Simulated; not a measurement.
# Sr2AlO: what a guessed cell relaxes into, part 2 of 3

The task: take a trial cell of Sr2AlO to zero force and stress.

DFT PBE, scalar-relativistic, plane waves, PAW.

### 4 Coarse relaxation

input.yaml: that of step 3 with these lines changed.

```diff
@@ -12,4 +12,4 @@
     - { symbol: Al, position: [0.75, 0.75, 0.75] }
-    - { symbol: O, position: [0.25, 0.25, 0.25], spin: 1.0 }
-    - { symbol: O, position: [0.0, 0.0, 0.0], spin: 1.0 }
+    - { symbol: O, position: [0.25, 0.25, 0.25] }
+    - { symbol: O, position: [0.0, 0.0, 0.0] }
 basis:
@@ -27,4 +27,6 @@
   eigenvalues: true
-  populations: true
-magnetization:
-  spin_polarized: true
+relax:
+  adjacent_minimum: "off"
+  f_tol: 0.04
+  max_steps: 70
+  cell: { stress_tol: 0.4 }
```

Run with:

```console
dft run input.yaml --threads 1 --pin off --max-ram 2560MiB --backend cpu --events-out ev --progress --plain --runs-dir out
```

The log of the run:

```text
Warning: RAYON_NUM_THREADS=1 ignored (pool sized by the plan → 1); use --threads N
Engine: dft, aarch64-unknown-linux-gnu
Pseudopotentials: kind: paw
Pseudopotential: Sr, paw, valence charge 10, recommended cutoff 420 eV (normal), Sr.paw
Pseudopotential: Al, paw, valence charge 3, recommended cutoff 420 eV (normal), Al.paw
Pseudopotential: O, paw, valence charge 6, recommended cutoff 420 eV (normal), O.paw
Functional definition: PBE
  parameter kappa = 0.804
  parameter beta = 0.06672455060314922
  exchange = pbe_x(kappa = kappa, mu = beta*pi^2/3)
  correlation = pbe_c(beta = beta)
Crystal: 8 atoms, lattice volume = 144.072 Å³
Basis set: ecut = 420 eV, 2741 PW (Γ), exchange–correlation on 80×80×80 points (8 copies of the dense FFT grid, shifted against one another)
Bands: 37, of which v1, the nominal top of the filled ones, is band 29 counted from 1 (28 counted from 0)
Symmetry: 48 space group operations
Space group: Fd-3m (ITA 227), of the structure as read, at distance tolerance 5.2e-5 Å
k-points: 8 of 64
Non-local potential: Sr, projectors of the file, l = 0: 3, l = 1: 2, l = 2: 2
Non-local potential: Al, projectors of the file, l = 0: 2, l = 1: 2, l = 2: 1
Non-local potential: O, projectors of the file, l = 0: 2, l = 1: 2, l = 2: 1
PAW form: soft (Blöchl's): semilocal exchange-correlation on the pseudo side does not see the compensation charge
PAW one-centre angular grid: Sr, 110 points (default); XC on 64 Gauss nodes
PAW one-centre angular grid: Al, 110 points (default); XC on 64 Gauss nodes
PAW one-centre angular grid: O, 110 points (default); XC on 64 Gauss nodes
Initial density: superposition of atomic densities (neutral atoms: chi_scale 0, normalization atom), corrected by the library's trained network
Initial wavefunctions: pseudopotential atomic-orbital guess
Functional: x = pbe(κ = 0.804, μ = 0.2195149727645171), c = pbe(β = 0.06672455060314922)
SCF iter   1: F=—  HF=-16320.702054 eV  |F-HF|=—  |Δ(HF+E_count)|=         —  Δρ=2.54e-2  dr2=1.01e0  ethr=1.77e-3  ⟨swp⟩=13.2  Hψ=2206  notcnv=0
preconditioner: auto → Resta (q_TF=auto, 2.344 Å⁻¹)  ε∞=3.9  [insulator: Δε(μ)=0.400 eV  Ē_g=12.624 eV  σ=0.100 eV  W_gap=0.87  n_scr=26 (ndim 8)  ℏωp=21.4 eV  f_vac=0.000  D(μ)=2.18/eV (n_scr^D=14)  ε∞_Penn≈3.9]
SCF iter   2: F=—  HF=-16320.409578 eV  |F-HF|=—  |Δ(HF+E_count)|=   2.92e-1  Δρ=1.47e-2  dr2=3.30e-1  ethr=1.74e-3  ⟨swp⟩=2.5  Hψ=413  notcnv=0  defer=10
SCF iter   3: F=—  HF=-16320.273309 eV  |F-HF|=—  |Δ(HF+E_count)|=   1.36e-1  Δρ=1.47e-3  dr2=2.17e-3  ethr=5.68e-4  ⟨swp⟩=3.2  Hψ=580  notcnv=0  defer=12
SCF iter   4: F=—  HF=-16320.273860 eV  |F-HF|=—  |Δ(HF+E_count)|=   5.51e-4  Δρ=3.07e-4  dr2=9.94e-5  ethr=3.74e-6  ⟨swp⟩=2.0  Hψ=543  notcnv=0  defer=12
SCF iter   5: F=—  HF=-16320.274370 eV  |F-HF|=—  |Δ(HF+E_count)|=   5.11e-4  Δρ=1.05e-4  dr2=2.12e-5  ethr=1.71e-7  ⟨swp⟩=2.4  Hψ=439  notcnv=0  defer=12
SCF iter   6: F=—  HF=-16320.274377 eV  |F-HF|=—  |Δ(HF+E_count)|=   6.89e-6  Δρ=2.27e-5  dr2=6.14e-7  ethr=3.66e-8  ⟨swp⟩=2.0  Hψ=368  notcnv=0  defer=12
SCF iter   7: F=-16320.274378 eV  HF=-16320.274378 eV  |F-HF|=2.67e-9  |Δ(HF+E_count)|=   7.07e-7  Δρ=4.21e-6  dr2=2.36e-8  ethr=1.72e-10  ⟨swp⟩=16.8  Hψ=1869  notcnv=0
SCF 1 converged in 7 iterations: F = -16320.274378 eV  dr2 = 2.36e-8
relax step   1: F+E_penalty+E_count = -16320.27437796 eV  Δ(F+E_penalty+E_count) = +0.000e0 eV  max|allowed force component| = 7.860e-17 eV/Å  Δτ_max = 0.0000 Å  P = +98.604 GPa  Ω = 144.072 Å³  (7 SCF iters, dr2 threshold 1.00e-7 eV, accepted)
Crystal: 8 atoms, lattice volume = 166.187 Å³
Basis set: ecut = 420 eV, 3287 PW (Γ), exchange–correlation on 80×80×80 points (8 copies of the dense FFT grid, shifted against one another)
Initial density: handed on by an earlier stage of this run
Initial wavefunctions: those handed on with the density
SCF iter   1: F=—  HF=-16333.366585 eV  |F-HF|=—  |Δ(HF+E_count)|=         —  Δρ=5.53e-2  dr2=9.80e0  ethr=3.10e-3  ⟨swp⟩=9.6  Hψ=1355  notcnv=0
preconditioner: auto → Resta (q_TF=auto, 2.289 Å⁻¹)  ε∞=3.6  [insulator: Δε(μ)=0.173 eV  Ē_g=12.117 eV  σ=0.100 eV  W_gap=0.68  n_scr=26 (ndim 8)  ℏωp=19.5 eV  f_vac=0.008  D(μ)=2.74/eV (n_scr^D=14)  ε∞_Penn≈3.6]
SCF iter   2: F=—  HF=-16331.807297 eV  |F-HF|=—  |Δ(HF+E_count)|=    1.56e0  Δρ=1.36e-2  dr2=9.95e-1  ethr=3.10e-3  ⟨swp⟩=3.0  Hψ=545  notcnv=0  defer=13
SCF iter   3: F=—  HF=-16331.572419 eV  |F-HF|=—  |Δ(HF+E_count)|=   2.35e-1  Δρ=1.19e-2  dr2=2.63e-1  ethr=1.71e-3  ⟨swp⟩=3.0  Hψ=433  notcnv=0  defer=13
SCF iter   4: F=—  HF=-16331.562194 eV  |F-HF|=—  |Δ(HF+E_count)|=   1.02e-2  Δρ=4.21e-3  dr2=1.11e-1  ethr=4.54e-4  ⟨swp⟩=2.0  Hψ=401  notcnv=0  defer=13
SCF iter   5: F=—  HF=-16331.551594 eV  |F-HF|=—  |Δ(HF+E_count)|=   1.06e-2  Δρ=1.60e-3  dr2=1.88e-2  ethr=1.91e-4  ⟨swp⟩=1.0  Hψ=283  notcnv=0  defer=13
SCF iter   6: F=—  HF=-16331.549427 eV  |F-HF|=—  |Δ(HF+E_count)|=   2.17e-3  Δρ=4.68e-4  dr2=1.42e-3  ethr=3.24e-5  ⟨swp⟩=1.4  Hψ=346  notcnv=0  defer=13
SCF iter   7: F=—  HF=-16331.549373 eV  |F-HF|=—  |Δ(HF+E_count)|=   5.41e-5  Δρ=5.92e-5  dr2=1.01e-5  ethr=2.45e-6  ⟨swp⟩=2.2  Hψ=431  notcnv=0  defer=13
SCF iter   8: F=—  HF=-16331.549666 eV  |F-HF|=—  |Δ(HF+E_count)|=   2.93e-4  Δρ=4.57e-5  dr2=8.23e-6  ethr=1.74e-8  ⟨swp⟩=2.5  Hψ=533  notcnv=0  defer=13
SCF iter   9: F=-16331.549665 eV  HF=-16331.549665 eV  |F-HF|=2.88e-8  |Δ(HF+E_count)|=   7.72e-7  Δρ=4.15e-6  dr2=4.30e-8  ethr=1.38e-9  ⟨swp⟩=14.2  Hψ=1676  notcnv=0
SCF 2 converged in 9 iterations: F = -16331.549665 eV  dr2 = 4.30e-8
relax step   2: F+E_penalty+E_count = -16331.54966520 eV  Δ(F+E_penalty+E_count) = -1.128e1 eV  max|allowed force component| = 1.902e-16 eV/Å  Δτ_max = 0.0000 Å  P = +68.452 GPa  Ω = 166.187 Å³  energy of the carried Pulay correction = -2.442e-2 eV  (9 SCF iters, dr2 threshold 8.00e-7 eV, accepted)
Crystal: 8 atoms, lattice volume = 190.456 Å³
Basis set: ecut = 420 eV, 3719 PW (Γ), exchange–correlation on 80×80×80 points (8 copies of the dense FFT grid, shifted against one another)
SCF iter   1: F=—  HF=-16342.097625 eV  |F-HF|=—  |Δ(HF+E_count)|=         —  Δρ=5.31e-2  dr2=1.05e1  ethr=3.10e-3  ⟨swp⟩=8.0  Hψ=1234  notcnv=0
preconditioner: auto → LDOS  [insulator: Δε(μ)=0.169 eV  Ē_g=3.511 eV  σ=0.100 eV  W_gap=0.72  n_scr=26 (ndim 8)  ℏωp=12.6 eV  f_vac=0.039  D(μ)=3.62/eV (n_scr^D=14)  ε∞_Penn≈13.9  β→1.0]
SCF iter   2: F=—  HF=-16377.884613 eV  |F-HF|=—  |Δ(HF+E_count)|=    3.58e1  Δρ=3.07e-1  dr2=3.73e2  ethr=3.10e-3  ⟨swp⟩=4.9  Hψ=717  notcnv=0  defer=12  recentre
SCF iter   3: F=—  HF=-16340.965372 eV  |F-HF|=—  |Δ(HF+E_count)|=    3.69e1  Δρ=2.51e-2  dr2=3.45e0  ethr=3.10e-3  ⟨swp⟩=3.8  Hψ=682  notcnv=0  defer=11
SCF iter   4: F=—  HF=-16340.440747 eV  |F-HF|=—  |Δ(HF+E_count)|=   5.25e-1  Δρ=8.68e-3  dr2=2.25e-1  ethr=3.10e-3  ⟨swp⟩=2.6  Hψ=412  notcnv=0  defer=14
SCF iter   5: F=—  HF=-16340.442273 eV  |F-HF|=—  |Δ(HF+E_count)|=   1.53e-3  Δρ=6.82e-3  dr2=1.76e-1  ethr=3.88e-4  ⟨swp⟩=1.9  Hψ=376  notcnv=0  defer=14
SCF iter   6: F=—  HF=-16340.434784 eV  |F-HF|=—  |Δ(HF+E_count)|=   7.49e-3  Δρ=1.73e-3  dr2=4.21e-3  ethr=3.04e-4  ⟨swp⟩=1.4  Hψ=341  notcnv=0  defer=14
SCF iter   7: F=—  HF=-16340.434694 eV  |F-HF|=—  |Δ(HF+E_count)|=   8.94e-5  Δρ=1.57e-3  dr2=4.40e-3  ethr=7.26e-6  ⟨swp⟩=1.2  Hψ=284  notcnv=0  defer=14
SCF iter   8: F=—  HF=-16340.434322 eV  |F-HF|=—  |Δ(HF+E_count)|=   3.72e-4  Δρ=6.72e-4  dr2=7.89e-4  ethr=7.26e-6  ⟨swp⟩=1.1  Hψ=284  notcnv=0  defer=14
SCF iter   9: F=—  HF=-16340.434210 eV  |F-HF|=—  |Δ(HF+E_count)|=   1.12e-4  Δρ=2.10e-4  dr2=8.21e-5  ethr=1.36e-6  ⟨swp⟩=1.8  Hψ=308  notcnv=0  defer=14
SCF iter  10: F=—  HF=-16340.434205 eV  |F-HF|=—  |Δ(HF+E_count)|=   4.89e-6  Δρ=2.66e-5  dr2=4.57e-6  ethr=1.42e-7  ⟨swp⟩=2.0  Hψ=337  notcnv=0  defer=14
SCF iter  11: F=-16340.434204 eV  HF=-16340.434205 eV  |F-HF|=4.78e-7  |Δ(HF+E_count)|=   2.31e-8  Δρ=9.90e-6  dr2=5.23e-7  ethr=1.38e-9  ⟨swp⟩=12.8  Hψ=1586  notcnv=0
SCF 3 converged in 11 iterations: F = -16340.434204 eV  dr2 = 5.23e-7
relax step   3: F+E_penalty+E_count = -16340.43420423 eV  Δ(F+E_penalty+E_count) = -8.885e0 eV  max|allowed force component| = 9.693e-17 eV/Å  Δτ_max = 0.0000 Å  P = +50.199 GPa  Ω = 190.456 Å³  energy of the carried Pulay correction = -4.754e-2 eV  (11 SCF iters, dr2 threshold 8.00e-7 eV, accepted)
[... from here on, the SCF cycles and remarks between the steps are left out ...]
relax step   4: F+E_penalty+E_count = -16347.30386666 eV  Δ(F+E_penalty+E_count) = -6.870e0 eV  max|allowed force component| = 2.761e-17 eV/Å  Δτ_max = 0.0000 Å  P = +34.240 GPa  Ω = 216.980 Å³  energy of the carried Pulay correction = -6.933e-2 eV  (12 SCF iters, dr2 threshold 8.00e-7 eV, accepted)
relax step   5: F+E_penalty+E_count = -16352.47850272 eV  Δ(F+E_penalty+E_count) = -5.175e0 eV  max|allowed force component| = 4.445e-17 eV/Å  Δτ_max = 0.0000 Å  P = +23.802 GPa  Ω = 245.858 Å³  energy of the carried Pulay correction = -8.979e-2 eV  (13 SCF iters, dr2 threshold 8.00e-7 eV, accepted)
relax step   6: F+E_penalty+E_count = -16356.17206907 eV  Δ(F+E_penalty+E_count) = -3.694e0 eV  max|allowed force component| = 4.546e-17 eV/Å  Δτ_max = 0.0000 Å  P = +13.659 GPa  Ω = 278.028 Å³  energy of the carried Pulay correction = -1.094e-1 eV  (14 SCF iters, dr2 threshold 8.00e-7 eV, accepted)
relax step   7: F+E_penalty+E_count = -16358.12459293 eV  Δ(F+E_penalty+E_count) = -1.953e0 eV  max|allowed force component| = 3.556e-17 eV/Å  Δτ_max = 0.0000 Å  P = +5.533 GPa  Ω = 311.547 Å³  energy of the carried Pulay correction = -1.271e-1 eV  (12 SCF iters, dr2 threshold 8.00e-7 eV, accepted)
relax step   8: F+E_penalty+E_count = -16358.58968939 eV  Δ(F+E_penalty+E_count) = -4.651e-1 eV  max|allowed force component| = 3.079e-17 eV/Å  Δτ_max = 0.0000 Å  P = +0.144 GPa  Ω = 339.344 Å³  energy of the carried Pulay correction = -1.401e-1 eV  (11 SCF iters, dr2 threshold 8.00e-7 eV, accepted)
relax step   9: F+E_penalty+E_count = -16364.33470084 eV  Δ(F+E_penalty+E_count) = -5.745e0 eV  max|allowed force component| = 2.790e-17 eV/Å  Δτ_max = 0.0000 Å  P = +11.315 GPa  Ω = 339.344 Å³  stress off target by 1.13e1 GPa  SCF on the basis re-selected at this cell (its energy is not comparable with the rows above)  (13 SCF iters)
relax step  10: F+E_penalty+E_count = -16366.61542739 eV  Δ(F+E_penalty+E_count) = -2.281e0 eV  max|allowed force component| = 1.193e-17 eV/Å  Δτ_max = 0.0000 Å  P = +8.028 GPa  Ω = 378.029 Å³  energy of the carried Pulay correction = -2.999e-2 eV  (12 SCF iters, dr2 threshold 8.00e-7 eV, accepted)
relax step  11: F+E_penalty+E_count = -16368.29369690 eV  Δ(F+E_penalty+E_count) = -1.678e0 eV  max|allowed force component| = 6.830e-18 eV/Å  Δτ_max = 0.0000 Å  P = +5.386 GPa  Ω = 419.546 Å³  energy of the carried Pulay correction = -7.210e-2 eV  (12 SCF iters, dr2 threshold 8.00e-7 eV, accepted)
relax step  12: F+E_penalty+E_count = -16369.44091212 eV  Δ(F+E_penalty+E_count) = -1.147e0 eV  max|allowed force component| = 1.939e-17 eV/Å  Δτ_max = 0.0000 Å  P = +3.247 GPa  Ω = 463.997 Å³  energy of the carried Pulay correction = -1.101e-1 eV  (13 SCF iters, dr2 threshold 8.00e-7 eV, accepted)
relax step  13: F+E_penalty+E_count = -16370.09111356 eV  Δ(F+E_penalty+E_count) = -6.502e-1 eV  max|allowed force component| = 2.833e-17 eV/Å  Δτ_max = 0.0000 Å  P = +1.438 GPa  Ω = 511.483 Å³  energy of the carried Pulay correction = -1.445e-1 eV  (13 SCF iters, dr2 threshold 8.00e-7 eV, accepted)
relax step  14: F+E_penalty+E_count = -16370.26282655 eV  Δ(F+E_penalty+E_count) = -1.717e-1 eV  max|allowed force component| = 1.240e-17 eV/Å  Δτ_max = 0.0000 Å  P = +0.018 GPa  Ω = 556.698 Å³  energy of the carried Pulay correction = -1.727e-1 eV  (13 SCF iters, dr2 threshold 8.00e-7 eV, accepted)
relax step  15: F+E_penalty+E_count = -16371.18326296 eV  Δ(F+E_penalty+E_count) = -9.204e-1 eV  max|allowed force component| = 1.905e-17 eV/Å  Δτ_max = 0.0000 Å  P = +1.521 GPa  Ω = 556.698 Å³  stress off target by 1.52e0 GPa  SCF on the basis re-selected at this cell (its energy is not comparable with the rows above)  (9 SCF iters)
relax step  16: F+E_penalty+E_count = -16371.52841726 eV  Δ(F+E_penalty+E_count) = -3.452e-1 eV  max|allowed force component| = 1.872e-17 eV/Å  Δτ_max = 0.0000 Å  P = +0.704 GPa  Ω = 611.106 Å³  energy of the carried Pulay correction = -2.414e-2 eV  (14 SCF iters, dr2 threshold 8.00e-7 eV, accepted)
relax step  17: F+E_penalty+E_count = -16371.61685378 eV  Δ(F+E_penalty+E_count) = -8.844e-2 eV  max|allowed force component| = 8.674e-18 eV/Å  Δτ_max = 0.0000 Å  P = +0.009 GPa  Ω = 669.501 Å³  energy of the carried Pulay correction = -6.154e-2 eV  (15 SCF iters, dr2 threshold 8.00e-7 eV, accepted)
Basis set: ecut = 420 eV, 13107 PW (Γ), exchange–correlation on 144×144×144 points (8 copies of the dense FFT grid, shifted against one another)
iter 1 solved again at ethr=3.00e-4 eV; its pass at ethr=3.10e-3 eV (dr2=1.74e-1 eV) is discarded
SCF iter   1: F=—  HF=-16371.693833 eV  |F-HF|=—  |Δ(HF+E_count)|=         —  Δρ=1.52e-3  dr2=2.52e-2  ethr=3.00e-4  ⟨swp⟩=1.2  Hψ=2186  notcnv=0
eigensolver tolerance schedule: the retry pair's looser diagonalisation over-reported the residual by 5.91 of it (diagonalisation noise at 1.73 of the residual, at the tolerance the schedule requests for it); recorded, not acted on — ethr = c·dr2/N_el stays at c = 1.0e-1
preconditioner: auto → LDOS  [metal: Δε(μ)=0.006 eV  Ē_g=2.189 eV  σ=0.100 eV  W_gap=0.04  n_scr=64 (ndim 8)  ℏωp=6.7 eV  f_vac=0.394  D(μ)=48.14/eV (n_scr^D=530)  β→1.0]
SCF iter   2: F=—  HF=-16371.700965 eV  |F-HF|=—  |Δ(HF+E_count)|=   7.13e-3  Δρ=1.26e-3  dr2=2.30e-2  ethr=4.35e-5  ⟨swp⟩=1.4  Hψ=308  notcnv=0
SCF iter   3: F=—  HF=-16371.700798 eV  |F-HF|=—  |Δ(HF+E_count)|=   1.67e-4  Δρ=3.49e-4  dr2=1.94e-3  ethr=3.96e-5  ⟨swp⟩=1.0  Hψ=296  notcnv=0
SCF iter   4: F=—  HF=-16371.700840 eV  |F-HF|=—  |Δ(HF+E_count)|=   4.24e-5  Δρ=1.88e-5  dr2=3.50e-6  ethr=3.34e-6  ⟨swp⟩=1.0  Hψ=296  notcnv=0
SCF iter   5: F=—  HF=-16371.701071 eV  |F-HF|=—  |Δ(HF+E_count)|=   2.31e-4  Δρ=8.13e-6  dr2=1.29e-6  ethr=6.04e-9  ⟨swp⟩=3.2  Hψ=632  notcnv=0
SCF iter   6: F=—  HF=-16371.701071 eV  |F-HF|=—  |Δ(HF+E_count)|=   1.10e-7  Δρ=1.13e-5  dr2=9.75e-7  ethr=2.22e-9  ⟨swp⟩=3.2  Hψ=638  notcnv=0
SCF iter   7: F=—  HF=-16371.701071 eV  |F-HF|=—  |Δ(HF+E_count)|=   3.65e-7  Δρ=2.15e-6  dr2=2.38e-8  ethr=1.68e-9  ⟨swp⟩=2.0  Hψ=352  notcnv=0
SCF iter   8: F=—  HF=-16371.701071 eV  |F-HF|=—  |Δ(HF+E_count)|=   3.49e-8  Δρ=9.60e-7  dr2=1.60e-8  ethr=8.83e-12  ⟨swp⟩=11.0  Hψ=1644  notcnv=0
SCF iter   9: F=-16371.701071 eV  HF=-16371.701071 eV  |F-HF|=1.97e-9  |Δ(HF+E_count)|=  7.60e-10  Δρ=4.14e-7  dr2=3.29e-9  ethr=8.83e-12  ⟨swp⟩=4.0  Hψ=1025  notcnv=0
SCF 18 converged in 9 iterations: F = -16371.701071 eV  dr2 = 3.29e-9
relax step  18: F+E_penalty+E_count = -16371.70107145 eV  Δ(F+E_penalty+E_count) = -8.422e-2 eV  max|allowed force component| = 3.957e-18 eV/Å  Δτ_max = 0.0000 Å  P = +0.125 GPa  Ω = 669.501 Å³  stress off target by 1.25e-1 GPa  SCF on the basis re-selected at this cell (its energy is not comparable with the rows above)  (9 SCF iters)
basis re-selected at this cell: Δ(F+E_penalty+E_count) = -8.422e-2 eV, ΔP = +0.116 GPa vs the last step (what re-selecting the basis moved, of the pressure what is left beyond the Pulay correction that the steps carried, after the strain that the cell walked since its last selection, with what the two solves' SCF thresholds leave and, on support functions, any second-order correction that the steps lacked; it is no measure of the basis error at this ecutwfc). The dense FFT grid was sized anew with the basis: this SCF ran on 72×72×72 points, the steps before it on 64×64×64, so part of this shift can come from that change (see relax.cell in the input reference). This SCF's stress stands 1.25e-1 GPa from its target on what of the cell is left free (relax.cell.stress_tol is 4.00e-1 GPa) and its largest allowed force component is 3.96e-18 eV/Å (relax.f_tol is 4.00e-2 eV/Å): within both
SCF converged after 9 iterations
Free energy (F): -16371.701071 eV
Harris-Foulkes:  -16371.701071 eV  (|F-HF|=1.97e-9)
Internal energy: -16371.455532 eV  (E = F + TS)
E sigma→0 (E₀):  -16371.578302 eV
Entropy (-TS):   -0.245540 eV (-30.692 meV/atom)
Fermi energy:    -0.378861 eV
--- Per-component energies (eV) ---
  E_band       = -851.777452
  E_kinetic    = 1343.945592
  E_local      = -5529.774036  (includes V_loc(G=0)·N_el)
  E_nonlocal   = 930.791819
  E_hartree    = 1755.432787
  E_xc         = -902.535013
  E_vxc        = -869.901177  (∫ρ·V_xc dr)
  E_paw        = -12026.790912  (= ΣΔE_a)
  E_vpaw       = -237.710051  (= ΣTr[D̂ρ^β])
  E_aug_tail   = 0.004509  (compensation charges beyond the density's cutoff)
  E_ewald      = -1942.530276
  E_smearing   = -0.245540  (= −TS)
  E_closure    = 0.000000  (closes the sum)
  Σ components = -16371.701071   (vs F -16371.701071, Δ=0.00e0)
--- Forces (eV/Å), atoms counted from 1 ---
  atom   1  Sr     0.00000000     0.00000000     0.00000000
  atom   2  Sr    -0.00000000     0.00000000    -0.00000000
  atom   3  Sr     0.00000000    -0.00000000     0.00000000
  atom   4  Sr    -0.00000000    -0.00000000     0.00000000
  atom   5  Al     0.00000000     0.00000000    -0.00000000
  atom   6  Al    -0.00000000    -0.00000000     0.00000000
  atom   7  O     -0.00000000    -0.00000000    -0.00000000
  atom   8  O      0.00000000     0.00000000     0.00000000
  max |Σ_I F_I| component: 8.67e-19 eV/Å
--- Stress (GPa, compression-positive) ---
        0.124816       0.000000       0.000000
        0.000000       0.124816       0.000000
        0.000000       0.000000       0.124816
  P = ⅓ Tr σ = 0.1248 GPa (1.248 kbar)
--- Band table (eV; the first three rows and the last of 8) ---
  k-point 0: bands = ["-37.2343", "-37.2330", "-37.2330", "-37.2330", "-19.2855", "-19.2855", "-19.2850", "-19.2850", "-19.2850", "-19.2737", "-19.2737", "-19.2737", "-19.1496", "-19.0980", "-19.0980", "-19.0980", "-15.0262", "-15.0257", "-5.3044", "-4.1860", "-1.4705", "-1.4705", "-1.4705", "-0.4644", "-0.4644", "-0.4644", "-0.4613", "-0.4613", "-0.4613", "0.0355", "0.0355", "0.0355", "0.2341", "1.1064", "1.1064", "1.4827", "1.4827"]
  k-point 1: bands = ["-37.2342", "-37.2331", "-37.2330", "-37.2330", "-19.2853", "-19.2853", "-19.2847", "-19.2835", "-19.2835", "-19.2752", "-19.2752", "-19.2737", "-19.1443", "-19.1037", "-19.0981", "-19.0981", "-15.0261", "-15.0257", "-5.2146", "-4.3472", "-1.4336", "-1.4336", "-1.2632", "-0.4852", "-0.4818", "-0.4818", "-0.4430", "-0.4424", "-0.4424", "-0.2756", "-0.0788", "-0.0788", "0.4656", "1.1879", "1.1879", "1.4638", "1.5805"]
  k-point 2: bands = ["-37.2340", "-37.2333", "-37.2330", "-37.2330", "-19.2853", "-19.2853", "-19.2845", "-19.2806", "-19.2806", "-19.2780", "-19.2780", "-19.2737", "-19.1368", "-19.1115", "-19.0983", "-19.0983", "-15.0260", "-15.0258", "-5.0834", "-4.5436", "-1.3926", "-1.3926", "-0.8915", "-0.7130", "-0.4910", "-0.4910", "-0.4627", "-0.4281", "-0.4281", "-0.4197", "-0.1908", "-0.1908", "0.6763", "1.2861", "1.2861", "1.3017", "1.7030"]
  k-point 7: bands = ["-37.2337", "-37.2337", "-37.2330", "-37.2330", "-19.2848", "-19.2848", "-19.2823", "-19.2823", "-19.2793", "-19.2793", "-19.2765", "-19.2765", "-19.1241", "-19.1241", "-19.0985", "-19.0985", "-15.0259", "-15.0259", "-4.8340", "-4.8340", "-1.3188", "-1.3188", "-0.7682", "-0.7682", "-0.4595", "-0.4595", "-0.4425", "-0.4425", "-0.4179", "-0.4179", "-0.3855", "-0.3855", "1.0343", "1.0343", "1.3771", "1.3771", "1.5079"]
--- Relaxed structure (15 steps of the walk, 15 accepted, 3 SCFs on fresh bases) ---
  F+E_penalty+E_count = -16371.70107145 eV   max|allowed force component| = 3.957e-18 eV/Å   (the final SCF, on the basis selected at the relaxed cell)
  cell:  # Å, volume = 669.5007 Å³
    - [2.372930721723432e-33, 6.943423969118616, 6.943423969118616]
    - [6.943423969118617, -1.5525004629080844e-35, 6.943423969118616]
    - [6.943423969118617, 6.943423969118616, 4.4345659723794426e-33]
  atoms:
    - { symbol: Sr, position: [0.6250000000000001, 0.6250000000000001, 0.12499999999999989] }
    - { symbol: Sr, position: [0.6250000000000001, 0.12499999999999989, 0.625] }
    - { symbol: Sr, position: [0.6250000000000002, 0.625, 0.6249999999999999] }
    - { symbol: Sr, position: [0.125, 0.625, 0.625] }
    - { symbol: Al, position: [0.5, 0.5, 0.5] }
    - { symbol: Al, position: [0.75, 0.75, 0.75] }
    - { symbol: O, position: [0.25, 0.25, 0.25] }
    - { symbol: O, position: [1.1402630822499866e-34, -1.1921322817737327e-34, -9.481502273327417e-35] }
```

Run time: 2.7 min. Hardware: 1 thread of Arm Neoverse V1, shared host; peak memory 0.81 GiB.

Step by step:

```csv
step,E - E(step 1) (eV/cell),largest force component (eV/Å),pressure (GPa),volume (Å³)
1,0.0000,0.0000,98.60,144.07
2,-11.2753,0.0000,68.45,166.19
3,-20.1598,0.0000,50.20,190.46
4,-27.0295,0.0000,34.24,216.98
5,-32.2041,0.0000,23.80,245.86
6,-35.8977,0.0000,13.66,278.03
7,-37.8502,0.0000,5.53,311.55
8,-38.3153,0.0000,0.14,339.34
9,-44.0603,0.0000,11.32,339.34
10,-46.3410,0.0000,8.03,378.03
11,-48.0193,0.0000,5.39,419.55
12,-49.1665,0.0000,3.25,464.00
13,-49.8167,0.0000,1.44,511.48
14,-49.9884,0.0000,0.02,556.70
15,-50.9089,0.0000,1.52,556.70
16,-51.2540,0.0000,0.70,611.11
17,-51.3425,0.0000,0.01,669.50
18,-51.4267,0.0000,0.12,669.50
```

Step 1 is the start. Steps 9, 15, 18 each repeat the geometry before them on a plane-wave basis chosen anew, so the energy can jump there without any move.

Lengths and angles in the start's conventional setting:

|  | before | after | change |
| --- | --- | --- | --- |
| a (Å) | 8.322 | 13.887 | +66.9 % |
| b (Å) | 8.322 | 13.887 | +66.9 % |
| c (Å) | 8.322 | 13.887 | +66.9 % |
| volume (Å³/atom) | 18.01 | 83.69 | +364.7 % |
| shortest distance (Å) | 1.802 | 3.007 | +66.9 % |
| space group (0.01 Å) | Fd-3m | Fd-3m | same |

The run keeps the 48 symmetry operations of the start, so it could not have lowered the symmetry.

[end of part 2 of 3]
